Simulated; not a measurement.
**K on Pt (111)**

Aim: for Pt, compare the adsorption sites of K.

Computed with an electronic-structure code (DFT PBE, scalar-relativistic, plane waves, PAW, unless a step's input says otherwise).

3 further runs of the same task are left out: 3 set aside as unsound or not needed.

**1. The starting structure**

Symmetry: P3m1, No. 156, trigonal system. Conventional cell: a = 2.807 Å, b = 2.807 Å, c = 23.876 Å, α = 90.00°, β = 90.00°, γ = 120.00°. Pt (site symmetry 3m) has 9 Pt at 2.81 Å as nearest neighbours. Pt (site symmetry 3m) has 12 Pt at 2.79 to 2.81 Å as nearest neighbours. Pt (site symmetry 3m) has 12 Pt at 2.79 to 2.82 Å as nearest neighbours. Around Pt (site symmetry 3m) lie 9 Pt at 2.81 to 2.82 Å.

As a file:

```
Pt
1.0
     4.86238    0.00000    0.00000
    -2.43119    4.21094    0.00000
     0.00000    0.00000   23.87644
Pt
12
Direct
  0.00000 0.33333 0.35600
  0.33333 0.00000 0.35600
  0.66667 0.66667 0.35600
  0.33333 0.33333 0.45200
  0.66667 0.00000 0.45200
  0.00000 0.66667 0.45200
  0.66667 0.33333 0.54714
  0.00000 0.00000 0.54714
  0.33333 0.66667 0.54714
  0.00000 0.33333 0.64378
  0.33333 0.00000 0.64378
  0.66667 0.66667 0.64378
```

Miller indices refer to the conventional cell of the relaxed bulk, Fm-3m (No. 225): a = 3.970 Å, b = 3.970 Å, c = 3.970 Å, α = 90.00°, β = 90.00°, γ = 90.00°.

It is a (111) slab, 6.9 Å thick as cut, with 17 Å of vacuum; its outer planes are Pt (top) and Pt (bottom). An earlier relaxation, lower half held, gave -150272.4153 eV, work function 5.71 eV.

**2. Start: K, top (Pt)**

Input file input.yaml:

```yaml
crystal:
  lattice:
    - [4.8623767095, 0.0, 0.0]
    - [-2.4311883548, 4.2109417532, 0.0]
    - [0.0, 0.0, 25.876439088]
  atoms:
    - { symbol: Pt, position: [0.0, 0.3333333333, 0.3284841462] }
    - { symbol: Pt, position: [0.3333333333, 0.0, 0.3284841462] }
    - { symbol: Pt, position: [0.6666666667, 0.6666666667, 0.3284841462] }
    - { symbol: Pt, position: [0.3333333333, 0.3333333333, 0.4170645863] }
    - { symbol: Pt, position: [0.6666666667, 0.0, 0.4170645863] }
    - { symbol: Pt, position: [0.0, 0.6666666667, 0.4170645863] }
    - { symbol: Pt, position: [0.6666666667, 0.3333333333, 0.5048500487] }
    - { symbol: Pt, position: [0.0, 0.0, 0.5048500487] }
    - { symbol: Pt, position: [0.3333333333, 0.6666666667, 0.5048500487] }
    - { symbol: Pt, position: [0.0, 0.3333333333, 0.5940235204] }
    - { symbol: Pt, position: [0.3333333333, 0.0, 0.5940235204] }
    - { symbol: Pt, position: [0.6666666667, 0.6666666667, 0.5940235204] }
    - { symbol: K, position: [0.0, 0.3333333333, 0.7254171788] }
basis:
  ecutwfc: 420
kpoints:
  mp_grid: { grid: [6, 6, 1] }
hamiltonian:
  xc: pbe
scf:
  occupations: { method: gaussian, width: 0.1 }
output:
  forces: true
  eigenvalues: true
  write_density: true
  write_potential: true
  elf: true
  volumetric_format: npy
relax:
  adjacent_minimum: "off"
  f_tol: 0.03
  max_steps: 70
  constraints: [{ sites: [0, 1, 2, 3, 4, 5] }]
efield:
  axis: 3
  dipole_correction: true
```

Started as:

```sh
$ dft run input.yaml --threads 4 --pin off --max-ram 10240MiB --backend cpu --events-out ev --progress --plain --runs-dir out
```

Log:

```text
Warning: RAYON_NUM_THREADS=4 ignored (pool sized by the plan → 4); use --threads N
Engine: dft, aarch64-unknown-linux-gnu
Pseudopotentials: kind: paw
Pseudopotential: Pt, paw, valence charge 18, recommended cutoff 420 eV (normal), Pt.paw
Pseudopotential: K, paw, valence charge 9, recommended cutoff 420 eV (normal), K.paw
Functional definition: PBE
  parameter kappa = 0.804
  parameter beta = 0.06672455060314922
  exchange = pbe_x(kappa = kappa, mu = beta*pi^2/3)
  correlation = pbe_c(beta = beta)
Crystal: 13 atoms, lattice volume = 529.825 Å³
Basis set: ecut = 420 eV, 10317 PW (Γ), exchange–correlation on 72×72×360 points (8 copies of the dense FFT grid, shifted against one another)
Bands: 135, of which v1, the nominal top of the filled ones, is band 113 counted from 1 (112 counted from 0)
Symmetry: 6 space group operations
Space group: P31m (ITA 157), of the structure as read, at distance tolerance 8.1e-5 Å
k-points: 7 of 36 (time reversal used)
Non-local potential: Pt, projectors of the file, l = 0: 3, l = 1: 2, l = 2: 2, l = 3: 1
Non-local potential: K, projectors of the file, l = 0: 3, l = 1: 2, l = 2: 2
PAW form: soft (Blöchl's): semilocal exchange-correlation on the pseudo side does not see the compensation charge
PAW one-centre angular grid: Pt, 590 points (default); XC on 64 Gauss nodes
PAW one-centre angular grid: K, 110 points (default); XC on 64 Gauss nodes
Initial density: superposition of atomic densities (neutral atoms: chi_scale 0, normalization atom), corrected by the library's trained network
Initial wavefunctions: pseudopotential atomic-orbital guess
Functional: x = pbe(κ = 0.804, μ = 0.2195149727645171), c = pbe(β = 0.06672455060314922)
SCF iter   1: F=—  HF=-151811.302527 eV  |F-HF|=—  |Δ(HF+E_count)|=         —  Δρ=6.98e-3  dr2=1.92e0  ethr=1.77e-3  p=0.307 e·Å  D=1.05e-1 V/Å  ΔV_dip=-2.72 eV  dr2_dipole=4.93e-1  V_vac-E_F(+/−)=2.50/5.22 eV  ⟨swp⟩=7.1  Hψ=3915  notcnv=0  defer=24
efield: sawtooth ramp at fractional position 0.9770 (placed from the atoms, in the widest stretch of the axis that holds none; the zero of the levels goes with the place), width 0.1000; the density the first Hamiltonian is built on has a dipole p = 0.307 e·Å; the dipole correction subtracts the counter field D = 1.05e-1 V/Å, which shifts the + side's vacuum level by -2.72 eV against the − side's; the planar-averaged density in the ramp window peaks in size at 1.0e-4 e/Å³
preconditioner: auto → LDOS  [metal: Δε(μ)=0.021 eV  Ē_g=6.751 eV  σ=0.100 eV  W_gap=0.12  n_scr=108 (ndim 8)  ℏωp=18.2 eV  f_vac=0.552  D(μ)=25.58/eV (n_scr^D=216)  β→1.0]
SCF iter   2: F=—  HF=-151811.293500 eV  |F-HF|=—  |Δ(HF+E_count)|=   9.03e-3  Δρ=4.13e-3  dr2=3.15e-1  ethr=8.54e-4  p=0.374 e·Å  D=1.28e-1 V/Å  ΔV_dip=-3.30 eV  dr2_dipole=8.48e-3  V_vac-E_F(+/−)=2.42/5.72 eV  ⟨swp⟩=2.0  Hψ=1129  notcnv=0  defer=72
SCF iter   3: F=—  HF=-151811.289648 eV  |F-HF|=—  |Δ(HF+E_count)|=   3.85e-3  Δρ=2.00e-3  dr2=1.60e-1  ethr=1.40e-4  p=0.354 e·Å  D=1.21e-1 V/Å  ΔV_dip=-3.13 eV  dr2_dipole=1.71e-2  V_vac-E_F(+/−)=2.45/5.58 eV  ⟨swp⟩=2.0  Hψ=1279  notcnv=0  defer=72
SCF iter   4: F=—  HF=-151811.281357 eV  |F-HF|=—  |Δ(HF+E_count)|=   8.29e-3  Δρ=8.35e-4  dr2=1.31e-2  ethr=7.10e-5  p=0.369 e·Å  D=1.26e-1 V/Å  ΔV_dip=-3.26 eV  dr2_dipole=9.48e-4  V_vac-E_F(+/−)=2.45/5.71 eV  ⟨swp⟩=2.0  Hψ=1162  notcnv=0  defer=72
SCF iter   5: F=—  HF=-151811.280418 eV  |F-HF|=—  |Δ(HF+E_count)|=   9.39e-4  Δρ=3.58e-4  dr2=3.44e-3  ethr=5.81e-6  p=0.366 e·Å  D=1.25e-1 V/Å  ΔV_dip=-3.23 eV  dr2_dipole=2.98e-4  V_vac-E_F(+/−)=2.45/5.68 eV  ⟨swp⟩=2.0  Hψ=1245  notcnv=0  defer=59
SCF iter   6: F=—  HF=-151811.280403 eV  |F-HF|=—  |Δ(HF+E_count)|=   1.44e-5  Δρ=1.38e-4  dr2=9.45e-4  ethr=1.53e-6  p=0.365 e·Å  D=1.24e-1 V/Å  ΔV_dip=-3.22 eV  dr2_dipole=1.02e-4  V_vac-E_F(+/−)=2.45/5.68 eV  ⟨swp⟩=1.3  Hψ=875  notcnv=0  defer=59
SCF iter   7: F=—  HF=-151811.280388 eV  |F-HF|=—  |Δ(HF+E_count)|=   1.58e-5  Δρ=5.37e-5  dr2=9.19e-5  ethr=4.20e-7  p=0.364 e·Å  D=1.24e-1 V/Å  ΔV_dip=-3.22 eV  dr2_dipole=1.95e-5  V_vac-E_F(+/−)=2.45/5.67 eV  ⟨swp⟩=1.6  Hψ=939  notcnv=0  defer=55
SCF iter   8: F=-151811.280388 eV  HF=-151811.280392 eV  |F-HF|=4.22e-6  |Δ(HF+E_count)|=   4.38e-6  Δρ=1.53e-5  dr2=4.66e-6  ethr=1.00e-8  p=0.365 e·Å  D=1.25e-1 V/Å  ΔV_dip=-3.22 eV  dr2_dipole=9.33e-7  V_vac-E_F(+/−)=2.45/5.68 eV  ⟨swp⟩=22.7  Hψ=9457  notcnv=0
WARN: efield: at this solve's end the planar-averaged density reaches 5.56e-5 e/Å³ inside the ramp window [0.9383, 0.1156] (bound 1e-5 e/Å³); the window's nearer edge stands 5.51 Å from this solve's nearest atom along the axis. Its work functions, free energy, forces, stress, dipole, levels and responses can be off, and this figure does not tell by how much. A short vacuum, a low `basis.ecutwfc` or `basis.ecutrho_ratio` and negative occupations (`scf.occupations.method`) can put density there. See the manual's quickstart, § The vacuum guard
SCF 1 converged in 8 iterations: F = -151811.280388 eV  dr2 = 4.66e-6
  Residual-converged pass: ⟨swp⟩=1.0  Hψ=973  notcnv=0  max |occ|·‖R‖ = 7.0e-9 eV (tolerance 1.0e-8 eV)  dr2=4.66e-6  dr2_onsite=5.69e-8  max |Δocc| = 6.0e-11
relax step   1: F+E_penalty+E_count = -151811.28038767 eV  Δ(F+E_penalty+E_count) = +0.000e0 eV  max|allowed force component| = 6.852e-1 eV/Å  Δτ_max = 0.0000 Å  (8 SCF iters, dr2 threshold 2.25e-5 eV, accepted)
[... 15 lines left out ...]
relax step   2: F+E_penalty+E_count = -151811.39512997 eV  Δ(F+E_penalty+E_count) = -1.147e-1 eV  max|allowed force component| = 6.895e-1 eV/Å  Δτ_max = 0.1782 Å  (7 SCF iters, dr2 threshold 2.93e-5 eV, accepted)
[... 12 lines left out ...]
relax step   3: F+E_penalty+E_count = -151811.52696318 eV  Δ(F+E_penalty+E_count) = -1.318e-1 eV  max|allowed force component| = 3.847e-1 eV/Å  Δτ_max = 0.1946 Å  (8 SCF iters, dr2 threshold 2.97e-5 eV, accepted)
[... 12 lines left out ...]
relax step   4: F+E_penalty+E_count = -151811.57107794 eV  Δ(F+E_penalty+E_count) = -4.411e-2 eV  max|allowed force component| = 1.049e-1 eV/Å  Δτ_max = 0.1954 Å  (8 SCF iters, dr2 threshold 4.61e-5 eV, accepted)
[... 14 lines left out ...]
relax step   5: F+E_penalty+E_count = -151811.57308197 eV  Δ(F+E_penalty+E_count) = -2.004e-3 eV  max|allowed force component| = 4.376e-2 eV/Å  Δτ_max = 0.0578 Å  (10 SCF iters, accepted)
[... 13 lines left out ...]
relax step   6: F+E_penalty+E_count = -151811.57416433 eV  Δ(F+E_penalty+E_count) = -1.082e-3 eV  max|allowed force component| = 1.140e-3 eV/Å  Δτ_max = 0.0200 Å  (9 SCF iters, accepted)
WARN: The output density's exchange-correlation potential varies sharply where the density is thin. Do not read a vacuum level from v_tot or v_xc, or from such a field of the output density. On a cell that repeats whose density bears no net charge and no dipole along the vacuum's axis use v_es (v_loc + v_h of the components); under efield.dipole_correction with no amplitude use v_es + v_field, which holds any external_charges[].barrier, or the levels of the report's work_function block, which leave it out; under a non-zero efield.amplitude the vacuum is tilted and has no level; on a cell that repeats and bears such a dipole with no correction it is tilted too, and efield.dipole_correction with no amplitude gives each side of its ramp a level where efield: is served; in a cell that repeats whose density bears a net charge (total_charge, or a fill off its count) it is curved and has none; of a slab under crystal.periodic whose density bears no net charge use v_es, which has a level on each side, short of where the two are joined; of another it falls or rises all the way out and has none; of a slab beside external_charges read slab_vacuum_level instead, which it has where they leave it neutral. The grid or the basis barely resolves most such structure, and the values can differ between equally converged runs; as a rule a tighter scf.convergence.dr2_threshold does not remove it. Where the density itself ripples (under the LDA too) a higher basis.ecutwfc lessens it. The files hold the spikes' plane waves up to the density's cutoff. Files: v_tot_of_output_density and the like, and their columns of v_z.tsv (output.write_potential); v_xc_of_output_density and the like, and their columns of v_comp_z.tsv (output.write_potential_components). Measured: with its Gaussian average of σ = 0.25 Å subtracted twice, the exchange-correlation potential is over 0.1 eV at 860 of the grid points where the equally averaged density (valence and model cores) is under 1e-3 e/Å³, and 0.977 eV at the most among them, at an averaged density of 7.9e-8 e/Å³. See output.write_potential in the manual, Limitations
SCF converged after 9 iterations
Free energy (F): -151811.574164 eV
Harris-Foulkes:  -151811.574164 eV  (|F-HF|=6.18e-8)
Internal energy: -151811.443990 eV  (E = F + TS)
E sigma→0 (E₀):  -151811.509077 eV
Entropy (-TS):   -0.130174 eV (-10.013 meV/atom)
Fermi energy:    6.069988 eV
Dipole field:    D = 0.142194 V/Å  (p = 0.416343 e·Å, saw-weighted, corrected)
Work function:   Φ+ = 1.9962 eV   Φ− = 5.6766 eV
Levels:          The Fermi level and band energies are counted from a zero that moves with the ramp; work functions are not
Vacuum region:   at the solve's end the planar-averaged density reaches 2.91e-5 e/Å³ inside the ramp window [0.9383, 0.1156] (bound 1e-5 e/Å³)
--- Per-component energies (eV) ---
  E_band       = -5281.512013
  E_kinetic    = 7886.959993
  E_local      = -395801.789744  (includes V_loc(G=0)·N_el)
  E_nonlocal   = 2413.557186
  E_hartree    = 193724.225601
  E_xc         = -3266.000711
  E_vxc        = -3784.349300  (∫ρ·V_xc dr)
  E_paw        = -114229.497879  (= ΣΔE_a)
  E_vpaw       = -3490.464469  (= ΣTr[D̂ρ^β])
  E_aug_tail   = 0.002428  (compensation charges beyond the density's cutoff)
  E_efield     = 0.029601  (sawtooth field / dipole correction)
  E_vefield    = 46.175335  (∫n·V_field dr)
  E_ewald      = 157461.069535
  E_smearing   = -0.130174  (= −TS)
  E_closure    = -0.000000  (closes the sum)
  Σ components = -151811.574164   (vs F -151811.574164, Δ=0.00e0)
--- Forces (eV/Å), atoms counted from 1 ---
  atom   1  Pt    -0.00000000    -0.00000000    -0.06835207
  atom   2  Pt     0.00000000    -0.00000000    -0.11130171
  atom   3  Pt    -0.00000000    -0.00000000    -0.11130171
  atom   4  Pt     0.00542486     0.00000000     0.09606082
  atom   5  Pt    -0.00271243    -0.00469807     0.09606082
  atom   6  Pt    -0.00271243     0.00469807     0.09606082
  atom   7  Pt    -0.00010500    -0.00000000    -0.00008712
  atom   8  Pt     0.00005250    -0.00009093    -0.00008712
  atom   9  Pt     0.00005250     0.00009093    -0.00008712
  atom  10  Pt    -0.00000000     0.00000000     0.00000348
  atom  11  Pt    -0.00000000    -0.00000000     0.00114022
  atom  12  Pt    -0.00000000     0.00000000     0.00114022
  atom  13  K      0.00000000     0.00000000     0.00062776
  max |Σ_I F_I| component: 1.23e-4 eV/Å
--- Band table (eV; the first three rows and the last of 7) ---
  k-point 0: bands = ["-92.2737", "-92.2513", "-92.2513", "-92.2392", "-92.2196", "-92.2196", "-91.9815", "-91.8295", "-91.8088", "-91.8087", "-91.7600", "-91.7465", "-46.6178", "-46.5907", "-46.5907", "-46.5889", "-46.5689", "-46.5650", "-46.5650", "-46.5279", "-46.5054", "-46.4448", "-46.4448", "-46.4093", "-46.4093", "-46.3871", "-46.3417", "-46.3417", "-46.3001", "-46.3001", "-46.2923", "-46.2923", "-46.2063", "-46.2063", "-46.1962", "-46.1962", "-46.1515", "-46.1515", "-46.0280", "-45.9885", "-45.9885", "-45.9755", "-45.9755", "-45.8293", "-45.7983", "-45.7946", "-45.7340", "-45.7097", "-25.3162", "-8.8621", "-8.7963", "-8.7963", "-3.1772", "-1.8894", "-0.7869", "-0.6841", "0.8857", "0.8857", "0.9436", "0.9491", "0.9491", "1.0199", "1.5051", "1.5051", "1.5549", "1.5549", "1.6927", "1.7619", "1.8012", "1.9666", "2.4521", "2.4808", "2.4808", "2.5903", "2.5995", "2.5995", "2.6262", "2.6262", "2.7218", "2.7218", "2.9325", "2.9325", "3.1183", "3.1183", "3.2132", "3.2132", "3.2479", "3.2479", "3.3008", "3.3008", "3.3022", "3.4600", "3.4600", "4.1313", "4.2128", "4.4503", "4.4503", "4.5481", "4.5481", "4.5908", "4.5908", "4.8088", "4.9141", "4.9141", "5.2655", "5.3658", "5.5563", "5.5563", "5.7111", "5.7461", "5.7658", "5.7658", "5.8560", "5.8560", "6.0462", "6.0462", "6.0775", "6.6180", "8.0282", "9.2409", "10.4794", "10.6998", "10.6998", "10.7244", "10.7845", "10.7845", "10.9065", "11.1446", "11.1446", "11.4013", "11.4506", "11.7563", "11.8779", "11.8779", "12.6341"]
[... 3 lines left out ...]
--- Relaxed structure (6 steps of the walk, 6 accepted, 0 SCFs on fresh bases) ---
  F+E_penalty+E_count = -151811.57416433 eV   max|allowed force component| = 1.140e-3 eV/Å
  atoms:
    - { symbol: Pt, position: [0.0, 0.3333333333333333, 0.32848414620000005] }
    - { symbol: Pt, position: [0.3333333333333333, -1.4945309946659624e-17, 0.32848414620000005] }
    - { symbol: Pt, position: [0.6666666666666666, 0.6666666666666666, 0.32848414620000005] }
    - { symbol: Pt, position: [0.33333333333333326, 0.3333333333333333, 0.41706458630000004] }
    - { symbol: Pt, position: [0.6666666666666667, 3.55840713056095e-18, 0.41706458630000004] }
    - { symbol: Pt, position: [0.0, 0.6666666666666667, 0.41706458630000004] }
    - { symbol: Pt, position: [0.6614765828429924, 0.33333333333333326, 0.5053402867325142] }
    - { symbol: Pt, position: [8.673617379884035e-19, -0.005190083823674362, 0.5053402867325142] }
    - { symbol: Pt, position: [0.33852341715700773, 0.6718567504903411, 0.5053402867325142] }
    - { symbol: Pt, position: [0.0, 0.3333333333333333, 0.5904820093430891] }
    - { symbol: Pt, position: [0.3333333333333333, -1.4468403377468433e-17, 0.5982177195492417] }
    - { symbol: Pt, position: [0.6666666666666666, 0.6666666666666666, 0.5982177195492417] }
    - { symbol: K, position: [0.0, 0.3333333333333333, 0.702002652236107] }
```

Wall time 81 s (4 threads of Arm Neoverse V2, shared host); peak memory 1.7 GiB.

Relaxation path:

```csv
step,energy from step 1 (eV/cell),largest force component (eV/Å)
1,0.0000,0.6852
2,-0.1147,0.6895
3,-0.2466,0.3847
4,-0.2907,0.1049
5,-0.2927,0.0438
6,-0.2938,0.0011
```

Step 1 is the start.

A dipole layer in the vacuum cancels the field that periodic copies would set up if the slab's two faces differ.

Atoms 1, 2, 3, 4, 5, 6, counted from 1, stay fixed.

From the log: work function 2.00 eV (top face), 5.68 eV (bottom face); dipole along +c 0.416 e·Å per cell.

Density in a lattice plane of the grid's cell (edges 4.86 and 25.88 Å, at 0.333 of the third edge), which holds Pt and K.

Values in e/Å³, 12 rows by 6 columns:
```
 0.00  0.00  0.00  0.00  0.00  0.00
 0.00  0.00  0.00  0.00  0.00  0.00
 0.14  0.04  0.01  0.00  0.01  0.04
 0.71  0.15  0.03  0.03  0.03  0.15
11.09  1.91  0.23  0.31  0.25  1.90
 0.23  0.33  0.26  2.38 11.25  1.82
 0.25  2.13 11.51  2.20  0.26  0.36
11.35  1.96  0.26  0.35  0.25  2.02
 0.02  0.01  0.01  0.01  0.01  0.01
 0.00  0.00  0.00  0.00  0.00  0.00
 0.00  0.00  0.00  0.00  0.00  0.00
 0.00  0.00  0.00  0.00  0.00  0.00
```
Columns run along the first of these edges and rows up along the second, over one cell in 6 and 12 even steps from the bottom left corner. Atoms in the plane (fractional): Pt at (1.00, 0.33), Pt at (0.33, 0.42), Pt at (0.66, 0.51), Pt at (1.00, 0.59), K at (1.00, 0.70).

ELF in the same plane.

Values, 12 rows by 6 columns:
```
0.02 0.02 0.02 0.02 0.02 0.02
0.23 0.23 0.23 0.24 0.23 0.23
0.48 0.16 0.02 0.13 0.02 0.16
0.62 0.17 0.07 0.17 0.06 0.18
0.67 0.45 0.24 0.26 0.25 0.42
0.22 0.26 0.24 0.45 0.67 0.44
0.24 0.45 0.67 0.45 0.24 0.28
0.67 0.42 0.26 0.28 0.26 0.45
0.09 0.07 0.04 0.05 0.05 0.07
0.00 0.00 0.00 0.00 0.00 0.00
0.00 0.00 0.00 0.00 0.00 0.00
0.00 0.00 0.00 0.00 0.00 0.00
```
Columns run along the first of these edges and rows up along the second, over one cell in 6 and 12 even steps from the bottom left corner. Atoms in the plane (fractional): Pt at (1.00, 0.33), Pt at (0.33, 0.42), Pt at (0.66, 0.51), Pt at (1.00, 0.59), K at (1.00, 0.70).

Both are smooth fields of the valence electrons: close to the nuclei they are not physical.

(Part 1 of 4 ends here.)
